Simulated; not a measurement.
# Ta2Ag: one candidate of a structure search, part 2 of 2

Where does this trial cell of Ta2Ag go when cell and atoms are let free?

DFT PBE, scalar-relativistic, plane waves, PAW. Earlier steps stand in the parts before.

## Step 5: Full relaxation

The end of the coarse run is made exact in the group found at a tolerance of 0.06 Å and reduced to its primitive cell.

The input, input.yaml:

```yaml
crystal:
  lattice:
    - [0.0, 3.1432927504, 3.1432927504]
    - [3.1432927504, 0.0, 3.1432927504]
    - [3.1432927504, 3.1432927504, 0.0]
  atoms:
    - { symbol: Ta, position: [0.75, 0.75, 0.75] }
    - { symbol: Ta, position: [0.25, 0.25, 0.25] }
    - { symbol: Ag, position: [0.0, 0.0, 0.0] }
basis:
  ecutwfc: 420
kpoints:
  mp_grid: { grid: [12, 12, 12] }
hamiltonian:
  xc: pbe
scf:
  occupations: { method: gaussian, width: 0.1 }
output:
  forces: true
  stress: true
  eigenvalues: true
relax:
  adjacent_minimum: "off"
  f_tol: 0.01
  max_steps: 80
  cell: { stress_tol: 0.05 }
```

Run with:

```
> dft run input.yaml --threads 1 --pin off --max-ram 2560MiB --backend cpu --events-out ev --progress --plain --runs-dir out
```

The program printed:

```text
Warning: RAYON_NUM_THREADS=1 ignored (pool sized by the plan → 1); use --threads N
Engine: dft, aarch64-unknown-linux-gnu
Pseudopotentials: kind: paw
Pseudopotential: Ta, paw, valence charge 13, recommended cutoff 420 eV (normal), Ta.paw
Pseudopotential: Ag, paw, valence charge 19, recommended cutoff 420 eV (normal), Ag.paw
Functional definition: PBE
  parameter kappa = 0.804
  parameter beta = 0.06672455060314922
  exchange = pbe_x(kappa = kappa, mu = beta*pi^2/3)
  correlation = pbe_c(beta = beta)
Crystal: 3 atoms, lattice volume = 62.113 Å³
Basis set: ecut = 420 eV, 1243 PW (Γ), exchange–correlation on 60×60×60 points (8 copies of the dense FFT grid, shifted against one another)
Bands: 27, of which v1, the nominal top of the filled ones, is band 23 counted from 1 (22 counted from 0)
Symmetry: 48 space group operations
Space group: Fm-3m (ITA 225), of the structure as read, at distance tolerance 4.0e-5 Å
k-points: 72 of 1728
Non-local potential: Ta, projectors of the file, l = 0: 3, l = 1: 2, l = 2: 2, l = 3: 1
Non-local potential: Ag, projectors of the file, l = 0: 3, l = 1: 2, l = 2: 2, l = 3: 1
PAW form: soft (Blöchl's): semilocal exchange-correlation on the pseudo side does not see the compensation charge
PAW one-centre angular grid: Ta, 590 points (default); XC on 64 Gauss nodes
PAW one-centre angular grid: Ag, 590 points (default); XC on 64 Gauss nodes
Initial density: superposition of atomic densities (neutral atoms: chi_scale 0, normalization atom), corrected by the library's trained network
Initial wavefunctions: pseudopotential atomic-orbital guess
Functional: x = pbe(κ = 0.804, μ = 0.2195149727645171), c = pbe(β = 0.06672455060314922)
SCF iter   1: F=—  HF=-27451.713548 eV  |F-HF|=—  |Δ(HF+E_count)|=         —  Δρ=4.74e-3  dr2=1.01e-2  ethr=1.77e-3  ⟨swp⟩=5.0  Hψ=6919  notcnv=0
preconditioner: auto → Kerker (q_TF=auto, 2.586 Å⁻¹)  [metal: Δε(μ)=0.025 eV  Ē_g=5.420 eV  σ=0.100 eV  W_gap=0.14  n_scr=14 (ndim 8)  ℏωp=21.6 eV  f_vac=0.000  D(μ)=3.41/eV (n_scr^D=26)]
SCF iter   2: F=—  HF=-27451.715154 eV  |F-HF|=—  |Δ(HF+E_count)|=   1.61e-3  Δρ=2.83e-3  dr2=3.85e-3  ethr=2.25e-5  ⟨swp⟩=2.0  Hψ=2942  notcnv=0
SCF iter   3: F=—  HF=-27451.715533 eV  |F-HF|=—  |Δ(HF+E_count)|=   3.79e-4  Δρ=4.77e-4  dr2=2.44e-4  ethr=8.57e-6  ⟨swp⟩=2.0  Hψ=2368  notcnv=0
SCF iter   4: F=—  HF=-27451.715501 eV  |F-HF|=—  |Δ(HF+E_count)|=   3.18e-5  Δρ=1.98e-4  dr2=3.20e-5  ethr=5.41e-7  ⟨swp⟩=2.0  Hψ=2572  notcnv=0
SCF iter   5: F=—  HF=-27451.715494 eV  |F-HF|=—  |Δ(HF+E_count)|=   7.09e-6  Δρ=7.39e-5  dr2=3.87e-6  ethr=7.10e-8  ⟨swp⟩=2.0  Hψ=2637  notcnv=0
SCF iter   6: F=—  HF=-27451.715495 eV  |F-HF|=—  |Δ(HF+E_count)|=   1.90e-7  Δρ=2.40e-5  dr2=3.83e-7  ethr=8.60e-9  ⟨swp⟩=2.0  Hψ=2688  notcnv=0
SCF iter   7: F=-27451.715495 eV  HF=-27451.715495 eV  |F-HF|=1.03e-9  |Δ(HF+E_count)|=   1.25e-8  Δρ=5.72e-6  dr2=1.89e-8  ethr=2.22e-10  ⟨swp⟩=4.2  Hψ=6347  notcnv=0
SCF 1 converged in 7 iterations: F = -27451.715495 eV  dr2 = 1.89e-8
relax step   1: F+E_penalty+E_count = -27451.71549455 eV  Δ(F+E_penalty+E_count) = +0.000e0 eV  max|allowed force component| = 1.311e-17 eV/Å  Δτ_max = 0.0000 Å  P = +0.145 GPa  Ω = 62.113 Å³  (7 SCF iters, dr2 threshold 1.00e-7 eV, accepted)
Crystal: 3 atoms, lattice volume = 62.298 Å³
Initial density: handed on by an earlier stage of this run
Initial wavefunctions: those handed on with the density
iter 1 solved again at ethr=5.08e-7 eV; its pass at ethr=3.10e-3 eV (dr2=2.29e-4 eV) is discarded
SCF iter   1: F=—  HF=-27451.715407 eV  |F-HF|=—  |Δ(HF+E_count)|=         —  Δρ=5.27e-4  dr2=2.93e-4  ethr=5.08e-7  ⟨swp⟩=2.0  Hψ=9567  notcnv=0
preconditioner: auto → Kerker (q_TF=auto, 2.584 Å⁻¹)  [metal: Δε(μ)=0.015 eV  Ē_g=5.444 eV  σ=0.100 eV  W_gap=0.09  n_scr=14 (ndim 8)  ℏωp=21.6 eV  f_vac=0.000  D(μ)=3.38/eV (n_scr^D=26)]
SCF iter   2: F=—  HF=-27451.715360 eV  |F-HF|=—  |Δ(HF+E_count)|=   4.69e-5  Δρ=1.98e-4  dr2=4.72e-5  ethr=5.08e-7  ⟨swp⟩=2.0  Hψ=2332  notcnv=0
SCF iter   3: F=—  HF=-27451.715348 eV  |F-HF|=—  |Δ(HF+E_count)|=   1.17e-5  Δρ=6.80e-5  dr2=4.98e-6  ethr=1.05e-7  ⟨swp⟩=2.0  Hψ=2520  notcnv=0
SCF iter   4: F=—  HF=-27451.715347 eV  |F-HF|=—  |Δ(HF+E_count)|=   1.33e-6  Δρ=1.31e-5  dr2=6.70e-8  ethr=1.11e-8  ⟨swp⟩=2.0  Hψ=2685  notcnv=0
iter 5 did not close the SCF: its close was put off for the readings that it lacked (scf_convergence_deferred on its scf_iter line)
SCF iter   5: F=-27451.715347 eV  HF=-27451.715347 eV  |F-HF|=3.79e-9  |Δ(HF+E_count)|=   7.71e-9  Δρ=2.72e-6  dr2=5.55e-9  ethr=1.49e-10  ⟨swp⟩=2.0  Hψ=3534  notcnv=0
SCF iter   6: F=-27451.715347 eV  HF=-27451.715347 eV  |F-HF|=1.82e-11  |Δ(HF+E_count)|=  5.57e-10  Δρ=3.43e-7  dr2=6.96e-11  ethr=1.23e-11  ⟨swp⟩=2.0  Hψ=6185  notcnv=0
SCF 2 converged in 6 iterations: F = -27451.715347 eV  dr2 = 6.96e-11
relax step   2: F+E_penalty+E_count = -27451.71534693 eV  Δ(F+E_penalty+E_count) = +1.476e-4 eV  max|allowed force component| = 2.005e-17 eV/Å  Δτ_max = 0.0000 Å  P = -0.293 GPa  Ω = 62.298 Å³  energy of the carried Pulay correction = -6.168e-5 eV  (6 SCF iters, dr2 threshold 5.29e-8 eV, rejected (line search))
Crystal: 3 atoms, lattice volume = 62.174 Å³
iter 1 solved again at ethr=2.25e-7 eV; its pass at ethr=3.10e-3 eV (dr2=1.01e-4 eV) is discarded
SCF iter   1: F=—  HF=-27451.715527 eV  |F-HF|=—  |Δ(HF+E_count)|=         —  Δρ=3.51e-4  dr2=1.30e-4  ethr=2.25e-7  ⟨swp⟩=2.0  Hψ=9564  notcnv=0
preconditioner: auto → Kerker (q_TF=auto, 2.585 Å⁻¹)  [metal: Δε(μ)=0.022 eV  Ē_g=5.441 eV  σ=0.100 eV  W_gap=0.12  n_scr=14 (ndim 8)  ℏωp=21.6 eV  f_vac=0.000  D(μ)=3.40/eV (n_scr^D=26)]
SCF iter   2: F=—  HF=-27451.715509 eV  |F-HF|=—  |Δ(HF+E_count)|=   1.81e-5  Δρ=1.32e-4  dr2=2.09e-5  ethr=2.25e-7  ⟨swp⟩=2.0  Hψ=2330  notcnv=0
SCF iter   3: F=—  HF=-27451.715507 eV  |F-HF|=—  |Δ(HF+E_count)|=   1.45e-6  Δρ=4.53e-5  dr2=2.21e-6  ethr=4.65e-8  ⟨swp⟩=2.0  Hψ=2517  notcnv=0
SCF iter   4: F=—  HF=-27451.715502 eV  |F-HF|=—  |Δ(HF+E_count)|=   5.52e-6  Δρ=8.66e-6  dr2=2.94e-8  ethr=4.91e-9  ⟨swp⟩=2.0  Hψ=2685  notcnv=0
SCF iter   5: F=—  HF=-27451.715502 eV  |F-HF|=—  |Δ(HF+E_count)|=   3.91e-9  Δρ=1.79e-6  dr2=2.46e-9  ethr=6.54e-11  ⟨swp⟩=2.0  Hψ=3534  notcnv=0
SCF iter   6: F=—  HF=-27451.715502 eV  |F-HF|=—  |Δ(HF+E_count)|=  3.17e-10  Δρ=2.26e-7  dr2=3.91e-11  ethr=5.46e-12  ⟨swp⟩=2.0  Hψ=2684  notcnv=0
SCF iter   7: F=-27451.715502 eV  HF=-27451.715502 eV  |F-HF|=3.64e-12  |Δ(HF+E_count)|=  7.28e-12  Δρ=5.83e-8  dr2=3.87e-12  ethr=1.00e-12  ⟨swp⟩=5.6  Hψ=8007  notcnv=0
SCF 3 converged in 7 iterations: F = -27451.715502 eV  dr2 = 3.87e-12
relax step   3: F+E_penalty+E_count = -27451.71550169 eV  Δ(F+E_penalty+E_count) = -7.132e-6 eV  max|allowed force component| = 4.472e-17 eV/Å  Δτ_max = 0.0000 Å  P = -0.001 GPa  Ω = 62.174 Å³  energy of the carried Pulay correction = -2.042e-5 eV  (7 SCF iters, accepted)
Initial wavefunctions: pseudopotential atomic-orbital guess (no wavefunctions were taken with the density)
iter 1 solved again at ethr=9.10e-8 eV; its pass at ethr=3.10e-3 eV (dr2=4.10e-5 eV) is discarded
SCF iter   1: F=—  HF=-27451.715518 eV  |F-HF|=—  |Δ(HF+E_count)|=         —  Δρ=3.04e-6  dr2=1.30e-9  ethr=9.10e-8  ⟨swp⟩=3.8  Hψ=12225  notcnv=0
eigensolver tolerance schedule: the retry pair's looser diagonalisation over-reported the residual by 31398.44 of it (diagonalisation noise at 11.80 of the residual, at the tolerance the schedule requests for it); recorded, not acted on — ethr = c·dr2/N_el stays at c = 1.0e-1
preconditioner: auto → Kerker (q_TF=auto, 2.585 Å⁻¹)  [metal: Δε(μ)=0.021 eV  Ē_g=5.446 eV  σ=0.100 eV  W_gap=0.12  n_scr=14 (ndim 8)  ℏωp=21.6 eV  f_vac=0.000  D(μ)=3.39/eV (n_scr^D=26)]
SCF iter   2: F=—  HF=-27451.715529 eV  |F-HF|=—  |Δ(HF+E_count)|=   1.08e-5  Δρ=1.54e-6  dr2=3.40e-10  ethr=2.90e-12  ⟨swp⟩=3.8  Hψ=5272  notcnv=0
SCF iter   3: F=—  HF=-27451.715529 eV  |F-HF|=—  |Δ(HF+E_count)|=  9.46e-11  Δρ=7.40e-7  dr2=7.67e-11  ethr=1.00e-12  ⟨swp⟩=1.0  Hψ=1944  notcnv=0
iter 4 did not close the SCF: its close was put off for the readings that it lacked (scf_convergence_deferred on its scf_iter line)
SCF iter   4: F=-27451.715529 eV  HF=-27451.715529 eV  |F-HF|=1.46e-11  |Δ(HF+E_count)|=  2.91e-11  Δρ=2.86e-8  dr2=2.75e-13  ethr=1.00e-12  ⟨swp⟩=1.0  Hψ=1944  notcnv=0
iter 5 did not close the SCF: its close was put off for the readings that it lacked (scf_convergence_deferred on its scf_iter line)
SCF iter   5: F=-27451.715529 eV  HF=-27451.715529 eV  |F-HF|=3.64e-12  |Δ(HF+E_count)|=  3.64e-12  Δρ=7.43e-9  dr2=1.97e-14  ethr=1.00e-12  ⟨swp⟩=1.0  Hψ=1944  notcnv=0
iter 6 did not close the SCF: its close was put off for the readings that it lacked (scf_convergence_deferred on its scf_iter line)
SCF iter   6: F=-27451.715529 eV  HF=-27451.715529 eV  |F-HF|=0.00e0  |Δ(HF+E_count)|=  1.09e-11  Δρ=1.73e-9  dr2=1.69e-15  ethr=1.00e-12  ⟨swp⟩=1.0  Hψ=1944  notcnv=0
iter 7 did not close the SCF: its close was put off for the readings that it lacked (scf_convergence_deferred on its scf_iter line)
SCF iter   7: F=-27451.715529 eV  HF=-27451.715529 eV  |F-HF|=1.82e-11  |Δ(HF+E_count)|=  2.18e-11  Δρ=5.18e-10  dr2=2.26e-16  ethr=1.00e-12  ⟨swp⟩=1.0  Hψ=1944  notcnv=0
SCF iter   8: F=-27451.715529 eV  HF=-27451.715529 eV  |F-HF|=3.64e-12  |Δ(HF+E_count)|=  7.28e-12  Δρ=2.92e-10  dr2=9.61e-17  ethr=1.00e-12  ⟨swp⟩=2.2  Hψ=4855  notcnv=0
SCF 4 converged in 8 iterations: F = -27451.715529 eV  dr2 = 9.61e-17
relax step   4: F+E_penalty+E_count = -27451.71552850 eV  Δ(F+E_penalty+E_count) = -2.682e-5 eV  max|allowed force component| = 4.086e-17 eV/Å  Δτ_max = 0.0000 Å  P = -0.001 GPa  Ω = 62.174 Å³  stress off target by 5.39e-4 GPa  SCF on the basis re-selected at this cell (its energy is not comparable with the rows above)  (8 SCF iters)
basis re-selected at this cell: Δ(F+E_penalty+E_count) = -2.682e-5 eV, ΔP = +0.000 GPa vs the last step (what re-selecting the basis moved, of the pressure what is left beyond the Pulay correction that the steps carried, after the strain that the cell walked since its last selection, with what the two solves' SCF thresholds leave and, on support functions, any second-order correction that the steps lacked; it is no measure of the basis error at this ecutwfc). This SCF's stress stands 5.39e-4 GPa from its target on what of the cell is left free (relax.cell.stress_tol is 5.00e-2 GPa) and its largest allowed force component is 4.09e-17 eV/Å (relax.f_tol is 1.00e-2 eV/Å): within both
SCF converged after 8 iterations
Free energy (F): -27451.715529 eV
Harris-Foulkes:  -27451.715529 eV  (|F-HF|=3.64e-12)
Internal energy: -27451.698580 eV  (E = F + TS)
E sigma→0 (E₀):  -27451.707054 eV
Entropy (-TS):   -0.016948 eV (-5.649 meV/atom)
Fermi energy:    15.563338 eV
--- Per-component energies (eV) ---
  E_band       = -596.136113
  E_kinetic    = 1252.611245
  E_local      = -4316.879248  (includes V_loc(G=0)·N_el)
  E_nonlocal   = 102.814874
  E_hartree    = 1817.437813
  E_xc         = -620.088015
  E_vxc        = -640.869450  (∫ρ·V_xc dr)
  E_paw        = -20689.611824  (= ΣΔE_a)
  E_vpaw       = -628.689729  (= ΣTr[D̂ρ^β])
  E_aug_tail   = 0.000568  (compensation charges beyond the density's cutoff)
  E_ewald      = -4997.983994
  E_smearing   = -0.016948  (= −TS)
  E_closure    = -0.000000  (closes the sum)
  Σ components = -27451.715529   (vs F -27451.715529, Δ=0.00e0)
--- Forces (eV/Å), atoms counted from 1 ---
  atom   1  Ta    -0.00000000    -0.00000000    -0.00000000
  atom   2  Ta     0.00000000     0.00000000     0.00000000
  atom   3  Ag     0.00000000    -0.00000000     0.00000000
  max |Σ_I F_I| component: 9.25e-18 eV/Å
--- Stress (GPa, compression-positive) ---
       -0.000539      -0.000000      -0.000000
       -0.000000      -0.000539      -0.000000
       -0.000000      -0.000000      -0.000539
  P = ⅓ Tr σ = -0.0005 GPa (-0.005 kbar)
--- Band table (eV; the first three rows and the last of 72) ---
  k-point 0: bands = ["-77.6324", "-52.6309", "-52.5882", "-41.0753", "-41.0753", "-41.0753", "-19.2021", "-19.2021", "-19.2021", "-18.9424", "-18.9424", "-18.9424", "7.8554", "9.5676", "9.5676", "9.7685", "9.7685", "9.7685", "13.3405", "13.3405", "13.3405", "14.7814", "14.7814", "19.1284", "19.1284", "19.1284", "20.5613"]
  k-point 1: bands = ["-77.6324", "-52.6302", "-52.5889", "-41.0753", "-41.0753", "-41.0752", "-19.1978", "-19.1978", "-19.1977", "-18.9483", "-18.9470", "-18.9470", "7.9613", "9.5867", "9.5867", "9.7439", "9.7605", "9.7605", "13.3192", "13.4038", "13.4038", "14.8103", "14.8103", "18.8930", "19.0136", "19.0136", "20.2066"]
  k-point 2: bands = ["-77.6324", "-52.6282", "-52.5911", "-41.0753", "-41.0753", "-41.0750", "-19.1852", "-19.1852", "-19.1851", "-18.9649", "-18.9605", "-18.9605", "8.2670", "9.6395", "9.6395", "9.6897", "9.7388", "9.7388", "13.2389", "13.5854", "13.5854", "14.9038", "14.9038", "18.3135", "18.6767", "18.6767", "19.4881"]
  k-point 71: bands = ["-77.6324", "-52.6098", "-52.6098", "-41.0758", "-41.0747", "-41.0747", "-19.2555", "-19.2457", "-19.0756", "-19.0756", "-18.9073", "-18.9028", "9.2856", "9.2856", "9.6781", "9.7239", "10.0586", "11.6951", "12.9673", "12.9673", "14.6359", "15.2244", "15.2244", "16.3136", "17.3363", "17.3363", "17.7019"]
--- Relaxed structure (3 steps of the walk, 2 accepted, 1 SCFs on fresh bases) ---
  F+E_penalty+E_count = -27451.71552850 eV   max|allowed force component| = 4.086e-17 eV/Å   (the final SCF, on the basis selected at the relaxed cell)
  cell:  # Å, volume = 62.1743 Å³
    - [-8.279979553455333e-35, 3.144322363173775, 3.144322363173775]
    - [3.144322363173775, 1.273843008223897e-35, 3.144322363173775]
    - [3.144322363173775, 3.144322363173775, 5.732293537007539e-35]
  atoms:
    - { symbol: Ta, position: [0.7500000000000001, 0.7500000000000001, 0.7500000000000001] }
    - { symbol: Ta, position: [0.25, 0.25, 0.25] }
    - { symbol: Ag, position: [1.289777862716329e-36, -3.7097734401840814e-36, -9.693278988868085e-36] }
```

Run time: 29 s. Hardware: 1 thread of Arm Neoverse V1, shared host; peak memory 0.4 GiB.

Step by step:

| step | E - E(step 1) (eV/cell) | largest force component (eV/Å) | pressure (GPa) | volume (Å³) |
| --- | --- | --- | --- | --- |
| 1 | 0.0000 | 0.0000 | 0.15 | 62.11 |
| 2 | 0.0001 | 0.0000 | -0.29 | 62.30 |
| 3 | 0.0000 | 0.0000 | 0.00 | 62.17 |
| 4 | 0.0000 | 0.0000 | 0.00 | 62.17 |

Step 1 is the start. Step 4 repeats the geometry before it on a plane-wave basis chosen anew for that cell, so its energy need not be comparable with the rows above. Step 2 was tried and not accepted.

Lengths and angles in the start's conventional setting:

|  | before | after | change |
| --- | --- | --- | --- |
| a (Å) | 6.287 | 6.289 | 0.0 % |
| b (Å) | 6.287 | 6.289 | 0.0 % |
| c (Å) | 6.287 | 6.289 | 0.0 % |
| volume (Å³/atom) | 20.70 | 20.72 | +0.1 % |
| shortest distance (Å) | 2.722 | 2.723 | 0.0 % |
| space group (0.01 Å) | Fm-3m | Fm-3m | same |

The run keeps the 48 symmetry operations of the start, so it could not have lowered the symmetry.

## Step 6: Results

What follows sums up all 2 parts. Changes of volume or cell count from the first structure of part 1.

| quantity | value |
| --- | --- |
| symmetry at the end (tolerance 0.05 Å) | space group Fm-3m (No. 225) |
| conventional cell | a = 6.289 Å, b = 6.289 Å, c = 6.289 Å, α = 90.00°, β = 90.00°, γ = 90.00° |
| volume | 20.72 Å³/atom |
| energy over the elements | +1.11 eV/atom |
| gap on the mesh | none (metal) |

**Reading.** The space group Fm-3m (No. 225) is kept, and the volume per atom shrinks by 13.5 % from the first guess. The formation energy is positive, so the separate elements lie lower. No finished test with a distortion of lower symmetry is shown, so the end may be a saddle point. The runs treat Ta without spin-orbit coupling.
